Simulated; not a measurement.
# GaGe3: the effect of target pressure

The system is GaGe3.

```
Ge Ga
1.0
     0.00000    3.38717    3.38717
     3.38717    0.00000    3.38717
     3.38717    3.38717    0.00000
Ge Ga
3 1
Direct
  0.50000 0.50000 0.50000
  0.75000 0.75000 0.75000
  0.25000 0.25000 0.25000
  0.00000 0.00000 0.00000
```

The cell comes from a database or a generator and needn't be the stable form of this composition.

Alike in all runs:

* Program: an electronic-structure code
* Task: relaxation of cell and atoms
* Functional: PBEsol
* Potentials or basis: built-in PAW
* Cutoff: 420 eV (not typed: the program's choice for these potentials)
* k mesh: 7 × 7 × 7
* Occupations: fermi-dirac, width 0.05 eV
* Spin: no spin polarisation

Each run relaxes the cell or the atoms first.

```tsv
target pressure	relaxed volume (Å³/atom)
0 GPa	18.28
2 GPa	17.83
5 GPa	17.24
10 GPa	16.43
20 GPa	?
30 GPa	14.38
```

**Question.** What does the run with target pressure 20 GPa give?

**Answer.** Relaxed volume 15.25 Å³/atom.

Worked out: In Murnaghan's law V^(-B') rises as a straight line in P. The other rows fit best with B' = 3.9, V0 = 18.28 Å³/atom and B0 = 75 GPa, which gives 15.24 Å³/atom at 20 GPa, against the run's 15.25.

Caveats: the plane-wave basis is chosen anew once the cell has moved, so the energies of steps on either side of that aren't comparable; the PAW data sets come from PBE, with cores solved anew for the run's functional, which leaves a small shift of forces and pressure; the volume moved by over 15 % (some runs).

Time and hardware: 6 timed runs behind this (PBEsol cell relaxation; inputs of 4 atoms) took 10 to 12 s of wall time each (median 11 s), on 2 threads of Arm Neoverse V1. Launch command: `dft run input.yaml --threads 2 --pin off --max-ram 5632MiB --backend cpu --events-out ev --progress --plain --runs-dir out`. The hosts were shared, and the program was a development build.
